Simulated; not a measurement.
# Y3Cl5: from a guess to a relaxed structure, part 2 of 2

The task: take a trial cell of Y3Cl5 to zero force and stress.

DFT PBE, scalar-relativistic, plane waves, PAW. The steps go on from the part before.

## (4) Final relaxation

The end of the coarse run is made exact in the group found at a tolerance of 0.06 Å and reduced to its primitive cell.

input.yaml

```yaml
crystal:
  lattice:
    - [-3.5186396451, 3.5186396451, 3.5186396451]
    - [3.5186396451, -3.5186396451, 3.5186396451]
    - [3.5186396451, 3.5186396451, -3.5186396451]
  atoms:
    - { symbol: "Y", position: [0.0, 0.5, 0.5] }
    - { symbol: "Y", position: [0.5, 0.5, 0.0] }
    - { symbol: "Y", position: [0.5, 0.0, 0.5] }
    - { symbol: Cl, position: [0.0, 0.0, 0.0] }
    - { symbol: Cl, position: [0.0, 0.0, 0.5] }
    - { symbol: Cl, position: [0.0, 0.5, 0.0] }
    - { symbol: Cl, position: [0.5, 0.0, 0.0] }
    - { symbol: Cl, position: [0.5, 0.5, 0.5] }
basis:
  ecutwfc: 420
kpoints:
  mp_grid: { grid: [8, 8, 8] }
hamiltonian:
  xc: pbe
scf:
  occupations: { method: gaussian, width: 0.1 }
output:
  forces: true
  stress: true
  eigenvalues: true
relax:
  adjacent_minimum: "off"
  f_tol: 0.01
  max_steps: 80
  cell: { stress_tol: 0.05 }
```

Run with:

```bash
$ dft run input.yaml --threads 1 --pin off --max-ram 2048MiB --backend cpu --events-out ev --progress --plain --runs-dir out
```

Standard output, shortened:

```text
Warning: RAYON_NUM_THREADS=1 ignored (pool sized by the plan → 1); use --threads N
[...]
Pseudopotentials: kind: paw
Pseudopotential: Y, paw, valence charge 11, recommended cutoff 420 eV (normal), Y.paw
Pseudopotential: Cl, paw, valence charge 7, recommended cutoff 420 eV (normal), Cl.paw
Functional definition: PBE
[...]
Crystal: 8 atoms, lattice volume = 174.255 Å³
Basis set: ecut = 420 eV, 3463 PW (Γ), exchange–correlation on 90×90×90 points (8 copies of the dense FFT grid, shifted against one another)
Bands: 42, of which v1, the nominal top of the filled ones, is band 34 counted from 1 (33 counted from 0)
Symmetry: 48 space group operations
Space group: Im-3m (ITA 229), of the structure as read, at distance tolerance 5.6e-5 Å
k-points: 29 of 512
[...]
SCF iter   1: F=—  HF=-16954.057143 eV  |F-HF|=—  |Δ(HF+E_count)|=         —  Δρ=2.49e-3  dr2=8.36e-3  ethr=1.77e-3  ⟨swp⟩=6.0  Hψ=4682  notcnv=0
[...]
       -0.000000       0.000000      -0.031113
  P = ⅓ Tr σ = -0.0311 GPa (-0.311 kbar)
--- Band table (eV; the first three rows and the last of 29) ---
[...]
--- Relaxed structure (2 steps of the walk, 2 accepted, 1 SCFs on fresh bases) ---
  F+E_penalty+E_count = -16954.05853906 eV   max|allowed force component| = 1.420e-29 eV/Å   (the final SCF, on the basis selected at the relaxed cell)
  cell:  # Å, volume = 174.6825 Å³
    - [-3.5215171078083563, 3.5215171078083563, 3.5215171078083563]
    - [3.5215171078083563, -3.5215171078083563, 3.5215171078083563]
    - [3.5215171078083563, 3.5215171078083563, -3.5215171078083563]
  atoms:
    - { symbol: Y, position: [-3.5801850706295183e-37, 0.5, 0.5] }
    - { symbol: Y, position: [0.5, 0.5, 6.869311371163199e-36] }
    - { symbol: Y, position: [0.5, 1.1374681814259659e-35, 0.5] }
    - { symbol: Cl, position: [1.8541238390663006e-37, -9.125852769458452e-37, -6.9265166840795075e-37] }
    - { symbol: Cl, position: [0.0, 0.0, 0.5] }
    - { symbol: Cl, position: [0.0, 0.5, 0.0] }
    - { symbol: Cl, position: [0.5, 0.0, 0.0] }
    - { symbol: Cl, position: [0.5, 0.5, 0.5] }
```

Run time: 35 s. Hardware: 1 thread of Arm Neoverse V2, shared host; peak memory 0.5 GiB.

Relaxation path:

```
step  E - E(step 1) (eV/cell)  largest force component (eV/Å)  pressure (GPa)  volume (Å³)
   1                   0.0000                          0.0000            0.10       174.25
   2                  -0.0001                          0.0000           -0.03       174.68
   3                  -0.0001                          0.0000           -0.03       174.68
```

Step 1 is the start. Step 3 repeats the geometry before it on a plane-wave basis chosen anew for that cell, so its energy need not be comparable with the rows above.

Lengths and angles in the start's conventional setting:

|  | before | after | change |
| --- | --- | --- | --- |
| a (Å) | 7.037 | 7.043 | +0.1 % |
| b (Å) | 7.037 | 7.043 | +0.1 % |
| c (Å) | 7.037 | 7.043 | +0.1 % |
| volume (Å³/atom) | 21.78 | 21.84 | +0.2 % |
| shortest distance (Å) | 3.047 | 3.050 | +0.1 % |
| space group (0.01 Å) | Im-3m | Im-3m | same |

The run keeps the 48 symmetry operations of the start, so it could not have lowered the symmetry.

## (5) Changed: mp_grid.grid [12, 12, 12]

input.yaml

```yaml
crystal:
  lattice:
    - [-3.5215171078, 3.5215171078, 3.5215171078]
    - [3.5215171078, -3.5215171078, 3.5215171078]
    - [3.5215171078, 3.5215171078, -3.5215171078]
  atoms:
    - { symbol: "Y", position: [0.0, 0.5, 0.5] }
    - { symbol: "Y", position: [0.5, 0.5, 0.0] }
    - { symbol: "Y", position: [0.5, 0.0, 0.5] }
    - { symbol: Cl, position: [0.0, 0.0, 0.0] }
    - { symbol: Cl, position: [0.0, 0.0, 0.5] }
    - { symbol: Cl, position: [0.0, 0.5, 0.0] }
    - { symbol: Cl, position: [0.5, 0.0, 0.0] }
    - { symbol: Cl, position: [0.5, 0.5, 0.5] }
basis:
  ecutwfc: 420
kpoints:
  mp_grid: { grid: [12, 12, 12] }
hamiltonian:
  xc: pbe
scf:
  occupations: { method: gaussian, width: 0.1 }
output:
  forces: true
  eigenvalues: true
  stress: true
```

Run with:

```bash
$ dft run input.yaml --threads 1 --pin off --max-ram 2048MiB --backend cpu --events-out ev --progress --plain --runs-dir out
```

Standard output, shortened:

```text
Warning: RAYON_NUM_THREADS=1 ignored (pool sized by the plan → 1); use --threads N
[...]
Pseudopotentials: kind: paw
Pseudopotential: Y, paw, valence charge 11, recommended cutoff 420 eV (normal), Y.paw
Pseudopotential: Cl, paw, valence charge 7, recommended cutoff 420 eV (normal), Cl.paw
Functional definition: PBE
[...]
Crystal: 8 atoms, lattice volume = 174.683 Å³
Basis set: ecut = 420 eV, 3463 PW (Γ), exchange–correlation on 90×90×90 points (8 copies of the dense FFT grid, shifted against one another)
Bands: 42, of which v1, the nominal top of the filled ones, is band 34 counted from 1 (33 counted from 0)
Symmetry: 48 space group operations
Space group: Im-3m (ITA 229), of the structure as read, at distance tolerance 5.6e-5 Å
k-points: 72 of 1728
[...]
SCF iter   1: F=—  HF=-16954.060012 eV  |F-HF|=—  |Δ(HF+E_count)|=         —  Δρ=2.50e-3  dr2=8.56e-3  ethr=1.77e-3  ⟨swp⟩=5.8  Hψ=11604  notcnv=0
[...]
SCF converged after 7 iterations
Free energy (F): -16954.060924 eV
[...]
E sigma→0 (E₀):  -16954.053388 eV
Entropy (-TS):   -0.015072 eV (-1.884 meV/atom)
Fermi energy:    10.760594 eV
[...]
--- Forces (eV/Å), atoms counted from 1 ---
  atom   1  Y     -0.00000000    -0.00000000     0.00000000
  atom   2  Y      0.00000000     0.00000000     0.00000000
  atom   3  Y      0.00000000     0.00000000     0.00000000
  atom   4  Cl    -0.00000000     0.00000000     0.00000000
  atom   5  Cl     0.00000000    -0.00000000     0.00000000
  atom   6  Cl     0.00000000    -0.00000000     0.00000000
  atom   7  Cl     0.00000000    -0.00000000    -0.00000000
  atom   8  Cl     0.00000000     0.00000000    -0.00000000
[...]
--- Stress (GPa, compression-positive) ---
       -0.031528      -0.000000      -0.000000
       -0.000000      -0.031528       0.000000
        0.000000       0.000000      -0.031528
  P = ⅓ Tr σ = -0.0315 GPa (-0.315 kbar)
--- Band table (eV; the first three rows and the last of 72) ---
[...]
```

It took 26 s on 1 thread of Arm Neoverse V2, shared host; peak memory 0.63 GiB.

```
    run     ending  energy change  pressure (GPa)  gap (eV)  force (eV/Å)  cycles  time
 step 4  converged              0             0.0      0.00          0.00       -  35 s
variant  converged  -0.3 meV/atom             0.0      0.00          0.00       7  26 s
```

Changing the k-point mesh hardly moves the energy: -0.3 meV/atom.

## (6) What came out

What follows sums up all 2 parts. Changes of volume or cell count from the first structure of part 1.

| quantity | value |
| --- | --- |
| symmetry at the end (tolerance 0.05 Å) | space group Im-3m (No. 229) |
| conventional cell | a = 7.043 Å, b = 7.043 Å, c = 7.043 Å, α = 90.00°, β = 90.00°, γ = 90.00° |
| volume | 21.84 Å³/atom |
| energy over the elements (uncorrected; H, N, O, F and Cl as molecules) | -1.35 eV/atom |
| gap on the mesh | none (metal) |

What this shows: The space group Im-3m (No. 229) is kept, and the volume per atom shrinks by 15.9 % from the first guess. It lies below the elements, which doesn't yet make it stable: competing phases were not computed in this session. No finished test with a distortion of lower symmetry is shown, so the end may be a saddle point.
